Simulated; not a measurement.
**GaH3S2Si: a spread of methods and bases**

Aim: run GaH3S2Si under a spread of inputs, and see what each costs and gives.

Method: the settings change from run to run; program: unnamed code, Gaussian basis.

### Step 1. The geometry

An earlier PBE0-D4 in a triple-zeta def2 set relaxation fixed the geometry.

7 atoms, charge 0, spin multiplicity 1.

Atoms are counted from 1 here; the program's logs count them from 0.

Bond lengths: Si1–S2 2.165 Å, Si1–Ga4 2.390 Å, Si1–H5 1.489 Å, Si1–H6 1.489 Å, S2–S3 2.110 Å, S3–Ga4 2.224 Å, Ga4–H7 1.557 Å. Angles: S2–Si1–Ga4 86.7°, S2–Si1–H5 111.6°, S2–Si1–H6 111.6°, Ga4–Si1–H5 118.8°, Ga4–Si1–H6 119.0°, H5–Si1–H6 107.4°, Si1–S2–S3 94.9°, S2–S3–Ga4 92.5°, Si1–Ga4–S3 86.0°, Si1–Ga4–H7 150.2°, S3–Ga4–H7 123.8°.

### Step 2. SPW92/6-31G*

Options: a point charge of 1.00 e beside it.

Contents of in.yaml:

```yaml
crystal:
  periodic: [false, false, false]
  atoms:
    - {symbol: Si, position_ang: [-0.752919, 0.646980, 0.408071]}
    - {symbol: S, position_ang: [-0.067934, -0.864502, 1.798510]}
    - {symbol: S, position_ang: [1.309867, -1.731870, 0.455822]}
    - {symbol: Ga, position_ang: [0.786159, -0.295399, -1.159471]}
    - {symbol: H, position_ang: [-0.501375, 2.021106, 0.923689]}
    - {symbol: H, position_ang: [-2.213899, 0.529088, 0.145603]}
    - {symbol: H, position_ang: [1.440111, -0.305413, -2.572234]}
basis:
  gaussian: {orbitals: "6-31G*", point_charges: [{charge: 1.00, position_ang: [5.586, -0.479, 0.742]}]}
hamiltonian: {xc: {name: SPW92}}
output: {forces: true}
```

Started as:

```console
$ dft run in.yaml --threads 4 --pin off --events-out ev --progress --plain --max-ram 10444MiB
```

What it wrote:

```text
Functional definition: SPW92
  name "SPW92"
  cite "Dirac, Proc. Camb. Phil. Soc. 26, 376 (1930) doi:10.1017/S0305004100016108"
  cite "Slater, Phys. Rev. 81, 385 (1951) doi:10.1103/PhysRev.81.385"
  cite "Perdew & Wang, Phys. Rev. B 45, 13244 (1992) doi:10.1103/PhysRevB.45.13244"
  exchange = slater_x
  correlation = pw_c
1150 factors; their error is unknown
mean field evaluation 1: about -81776.7725 eV, gradient 3.5e1 eV
mean field evaluation 2: about -81766.8453 eV, gradient 7.2e1 eV
mean field evaluation 4: about -81778.8897 eV, gradient 3.7e0 eV
mean field evaluation 8: about -81778.9292 eV, gradient 2.2e-1 eV
mean field evaluation 16: about -81778.8670 eV, gradient 1.9e-4 eV
mean field -81778.86703935 eV, -3005.3179319890 hartree, gradient 6.0e-5 eV, S^2 0.000000; 0 other end points of the search recorded, 0 dependent functions left out
the calculation of the forces begins
reference -81778.86708415 eV, -3005.3179336355 hartree; 40, 40 occupied and 58, 58 virtual orbitals, 1150 factors
Total energy: -81778.86708415 eV, -3005.3179336355 hartree
Atom 0 at    -0.752919     0.646980     0.408071 Å, force     0.066061    -0.053166    -0.281690 eV/Å
Atom 1 at    -0.067934    -0.864502     1.798510 Å, force    -0.030097    -0.045371     0.377311 eV/Å
Atom 2 at     1.309867    -1.731870     0.455822 Å, force     0.401258    -0.116272    -0.219939 eV/Å
Atom 3 at     0.786159    -0.295399    -1.159471 Å, force    -0.332212     0.159826     0.100301 eV/Å
Atom 4 at    -0.501375     2.021106     0.923689 Å, force     0.110692     0.222898     0.076139 eV/Å
Atom 5 at    -2.213899     0.529088     0.145603 Å, force    -0.190914    -0.056173    -0.069769 eV/Å
Atom 6 at     1.440111    -0.305413    -2.572234 Å, force     0.105750    -0.053072    -0.013125 eV/Å
Dipole moment:    -0.508481     0.453611    -0.411670 e Å
```

Wall time 0.7 s (4 threads of Arm Neoverse V2, shared host).

Largest force 0.472 eV/Å, dipole 3.82 D.

### Step 3. BLYP/def2-mTZVP

Options: D4 dispersion.

Changes to in.yaml since step 2:

```diff
@@ -11,4 +11,4 @@
 basis:
-  gaussian: {orbitals: "6-31G*", point_charges: [{charge: 1.00, position_ang: [5.586, -0.479, 0.742]}]}
-hamiltonian: {xc: {name: SPW92}}
+  gaussian: {orbitals: def2-mTZVP}
+hamiltonian: {xc: {name: BLYP}, dispersion: d4}
 output: {forces: true}
```

Launched as before.

What it wrote:

```text
Functional definition: BLYP
  name "BLYP"
  cite "Becke, Phys. Rev. A 38, 3098 (1988) doi:10.1103/PhysRevA.38.3098"
  cite "Lee, Yang & Parr, Phys. Rev. B 37, 785 (1988) doi:10.1103/PhysRevB.37.785"
  parameter beta = 0.0042
  parameter a = 0.04918
  parameter b = 0.132
  parameter c = 0.2533
  parameter d = 0.349
  exchange = b88_x(beta = beta)
  correlation = lyp_c(a = a, b = b, c = c, d = d)
1173 factors; their error is unknown
mean field evaluation 1: about -81975.3828 eV, gradient 4.1e1 eV
mean field evaluation 2: about -81963.7623 eV, gradient 8.3e1 eV
mean field evaluation 4: about -81978.1083 eV, gradient 5.7e0 eV
mean field evaluation 8: about -81978.2014 eV, gradient 2.5e-1 eV
mean field evaluation 16: about -81978.1644 eV, gradient 1.5e-4 eV
mean field -81978.16442451 eV, -3012.6419758050 hartree, gradient 2.5e-5 eV, S^2 0.000000; 0 other end points of the search recorded, 0 dependent functions left out
the calculation of the forces begins
reference -81978.16477385 eV, -3012.6419886433 hartree; 40, 40 occupied and 71, 71 virtual orbitals, 1173 factors
Total energy: -81978.73967480 eV, -3012.6631158632 hartree
Atom 0 at    -0.752919     0.646980     0.408071 Å, force    -0.300323     0.458510    -0.219142 eV/Å
Atom 1 at    -0.067934    -0.864502     1.798510 Å, force    -0.579068     0.032731     1.196796 eV/Å
Atom 2 at     1.309867    -1.731870     0.455822 Å, force     0.926477    -0.865163    -0.362198 eV/Å
Atom 3 at     0.786159    -0.295399    -1.159471 Å, force    -0.031285     0.252380    -0.418334 eV/Å
Atom 4 at    -0.501375     2.021106     0.923689 Å, force    -0.003893     0.110989     0.027619 eV/Å
Atom 5 at    -2.213899     0.529088     0.145603 Å, force    -0.111014     0.017278    -0.021072 eV/Å
Atom 6 at     1.440111    -0.305413    -2.572234 Å, force     0.099106    -0.006725    -0.203669 eV/Å
Dipole moment:    -0.127206     0.359697    -0.412441 e Å
```

Run time: 1.1 s. Hardware: 4 threads of Arm Neoverse V2, shared host.

Largest force 1.330 eV/Å, dipole 2.70 D.

### Step 4. revPBE/cc-pVTZ

This run has a point charge of 1.00 e beside it, high accuracy.

Changes to in.yaml since step 3:

```diff
@@ -11,4 +11,5 @@
 basis:
-  gaussian: {orbitals: def2-mTZVP}
-hamiltonian: {xc: {name: BLYP}, dispersion: d4}
+  gaussian: {orbitals: cc-pVTZ, point_charges: [{charge: 1.00, position_ang: [5.740, -0.868, 0.171]}]}
+hamiltonian: {xc: {name: revPBE}}
+accuracy: high
 output: {forces: true}
```

Launched as before.

What it wrote:

```text
Functional definition: revPBE
  name "revPBE"
  cite "Zhang & Yang, Phys. Rev. Lett. 80, 890 (1998) doi:10.1103/PhysRevLett.80.890"
  cite "Perdew, Burke & Ernzerhof, Phys. Rev. Lett. 77, 3865 (1996) doi:10.1103/PhysRevLett.77.3865"
  parameter kappa = 1.245
  parameter beta = 0.06672455060314922
  exchange = pbe_x(kappa = kappa, mu = beta*pi^2/3)
  correlation = pbe_c(beta = beta)
3164 factors; integrals over basis functions are off by at most 4.2e-9 eV
mean field evaluation 1: about -81966.9366 eV, gradient 3.4e1 eV
mean field evaluation 2: about -81960.1536 eV, gradient 5.9e1 eV
mean field evaluation 4: about -81969.4030 eV, gradient 4.4e0 eV
mean field evaluation 8: about -81969.4463 eV, gradient 8.3e-1 eV
mean field evaluation 16: about -81969.4486 eV, gradient 4.3e-4 eV
mean field -81969.44856552 eV, -3012.3216738951 hartree, gradient 8.6e-8 eV, S^2 0.000000; 0 other end points of the search recorded, 0 dependent functions left out
the calculation of the forces begins
reference -81969.44857019 eV, -3012.3216740667 hartree; 40, 40 occupied and 147, 147 virtual orbitals, 3164 factors
Total energy: -81969.44857019 eV, -3012.3216740667 hartree
Atom 0 at    -0.752919     0.646980     0.408071 Å, force    -0.247478     0.330191    -0.244686 eV/Å
Atom 1 at    -0.067934    -0.864502     1.798510 Å, force    -0.086344    -0.189423     0.754655 eV/Å
Atom 2 at     1.309867    -1.731870     0.455822 Å, force     0.643035    -0.540175     0.002295 eV/Å
Atom 3 at     0.786159    -0.295399    -1.159471 Å, force    -0.276433     0.306043    -0.415586 eV/Å
Atom 4 at    -0.501375     2.021106     0.923689 Å, force     0.085965     0.208467     0.078984 eV/Å
Atom 5 at    -2.213899     0.529088     0.145603 Å, force    -0.190458    -0.041949    -0.051967 eV/Å
Atom 6 at     1.440111    -0.305413    -2.572234 Å, force     0.189605    -0.031207    -0.168949 eV/Å
Dipole moment:    -0.503123     0.397550    -0.332295 e Å
```

Run time: 11 s. Hardware: 4 threads of Arm Neoverse V2, shared host; peak memory 0.81 GiB.

Largest force 0.840 eV/Å, dipole 3.47 D.

### Step 5. wPBEh/def2-mTZVP

This run has charge -1, multiplicity 2.

Changes to in.yaml since step 4:

```diff
@@ -11,5 +11,5 @@
 basis:
-  gaussian: {orbitals: cc-pVTZ, point_charges: [{charge: 1.00, position_ang: [5.740, -0.868, 0.171]}]}
-hamiltonian: {xc: {name: revPBE}}
-accuracy: high
-output: {forces: true}
+  gaussian: {orbitals: def2-mTZVP}
+total_charge: -1
+magnetization: {spin_polarized: true, initial_magnetization: 1}
+hamiltonian: {xc: {name: wPBEh}}
```

Same command.

What it wrote:

```text
Functional definition: wPBEh
  name "wPBEh"
  cite "Heyd, Scuseria & Ernzerhof, J. Chem. Phys. 118, 8207 (2003) doi:10.1063/1.1564060"
  cite "Krukau, Vydrov, Izmaylov & Scuseria, J. Chem. Phys. 125, 224106 (2006) doi:10.1063/1.2404663"
  cite "Heyd & Scuseria, J. Chem. Phys. 120, 7274 (2004) doi:10.1063/1.1668634"
  cite "Ernzerhof & Perdew, J. Chem. Phys. 109, 3313 (1998) doi:10.1063/1.476928"
  cite "Perdew, Burke & Ernzerhof, Phys. Rev. Lett. 77, 3865 (1996) doi:10.1103/PhysRevLett.77.3865"
  parent pbe
  parameter a = 0.25
  parameter omega = 0.11/bohr
  exchange = wpbe_x - a*pbe_x_sr(omega) + a*exact_x_sr(omega)
  correlation = pbe_c
1005 factors; integrals over basis functions are off by at most 7.2e-4 eV
101 factors; integrals over basis functions are off by at most 3.9e-7 eV
mean field evaluation 1: about -81959.2440 eV, gradient 2.0e1 eV
mean field evaluation 2: about -81954.7493 eV, gradient 3.2e1 eV
mean field evaluation 4: about -81960.6740 eV, gradient 2.5e0 eV
mean field evaluation 8: about -81960.8062 eV, gradient 2.7e-1 eV
mean field evaluation 16: about -81960.8066 eV, gradient 3.4e-4 eV
mean field evaluation 32: about -81960.7051 eV, gradient 6.5e-1 eV
mean field -81960.80662391 eV, -3012.0040883987 hartree, gradient 2.2e-5 eV, S^2 0.754278; 4 other end points of the search recorded, 0 dependent functions left out
reference -81960.80666438 eV, -3012.0040898860 hartree; 41, 40 occupied and 70, 71 virtual orbitals, 1005 factors
Total energy: -81960.80666438 eV, -3012.0040898860 hartree
```

It took 5.5 s on 4 threads of Arm Neoverse V2, shared host; peak memory 0.4 GiB.

⟨S²⟩ 0.754.

### Step 6. wB97X/STO-3G

Options: charge +1, multiplicity 2, finite nuclei, a point charge of -1.00 e beside it, relativity set to none.

Changes to in.yaml since step 5:

```diff
@@ -11,5 +11,5 @@
 basis:
-  gaussian: {orbitals: def2-mTZVP}
-total_charge: -1
+  gaussian: {orbitals: STO-3G, nuclear_model: gaussian, point_charges: [{charge: -1.00, position_ang: [6.293, 0.587, 0.373]}]}
+total_charge: 1
 magnetization: {spin_polarized: true, initial_magnetization: 1}
-hamiltonian: {xc: {name: wPBEh}}
+hamiltonian: {xc: {name: wB97X}, pseudopotentials: {relativity: none}}
```

Same command.

What it wrote:

```text
Functional definition: wB97X
  name "wB97X"
  cite "Chai & Head-Gordon, J. Chem. Phys. 128, 084106 (2008) doi:10.1063/1.2834918"
  cite "Becke, J. Chem. Phys. 107, 8554 (1997) doi:10.1063/1.475007"
  parameter omega = 0.3/bohr
  parameter cx = 0.157706
  parameter cx1 = 0.726479
  parameter cx2 = 1.04760
  parameter cx3 = -5.70635
  parameter cx4 = 13.2794
  parameter css1 = -4.33879
  parameter css2 = 18.2308
  parameter css3 = -31.7430
  parameter css4 = 17.2901
  parameter cos1 = 2.37031
  parameter cos2 = -11.3995
  parameter cos3 = 6.58405
  parameter cos4 = -3.78132
  # The coefficients of nought are those of the uniform gas.
  exchange = spin_sum(e_x_unif_sr(omega)*poly(b97_u_x, 1 - cx, cx1, cx2, cx3, cx4)) + cx*exact_x_sr(omega)
      + exact_x_lr(omega)
  correlation = spin_sum(e_c_pw_same_spin*poly(b97_u_same, 1, css1, css2, css3, css4))
      + integral(e_c_pw_opposite_spin*poly(b97_u_opposite, 1, cos1, cos2, cos3, cos4))
510 factors; integrals over basis functions are off by at most 5.4e-5 eV
201 factors; integrals over basis functions are off by at most 6.8e-7 eV
mean field evaluation 1: about -80007.3044 eV, gradient 3.8e2 eV
mean field evaluation 2: about -80676.5104 eV, gradient 9.4e1 eV
mean field evaluation 4: about -80908.3729 eV, gradient 5.8e1 eV
mean field evaluation 8: about -81020.3941 eV, gradient 2.4e1 eV
mean field evaluation 16: about -81027.2663 eV, gradient 1.8e0 eV
mean field evaluation 32: about -81027.8685 eV, gradient 1.5e-3 eV
mean field evaluation 64: about -81027.8643 eV, gradient 2.5e-2 eV
mean field evaluation 96: about -81027.8277 eV, gradient 4.9e-1 eV
mean field -81027.86853708 eV, -2977.7192460756 hartree, gradient 5.4e-6 eV, S^2 0.962835; 6 other end points of the search recorded, 0 dependent functions left out
reference -81027.86851782 eV, -2977.7192453679 hartree; 40, 39 occupied and 8, 9 virtual orbitals, 510 factors
Total energy: -81027.86851782 eV, -2977.7192453679 hartree
```

It took 15 s on 4 threads of Arm Neoverse V2, shared host; peak memory 0.3 GiB.

⟨S²⟩ 0.963. The spin excess of 0.21 shows a contaminated determinant.

(Part 1 of 2 ends here.)
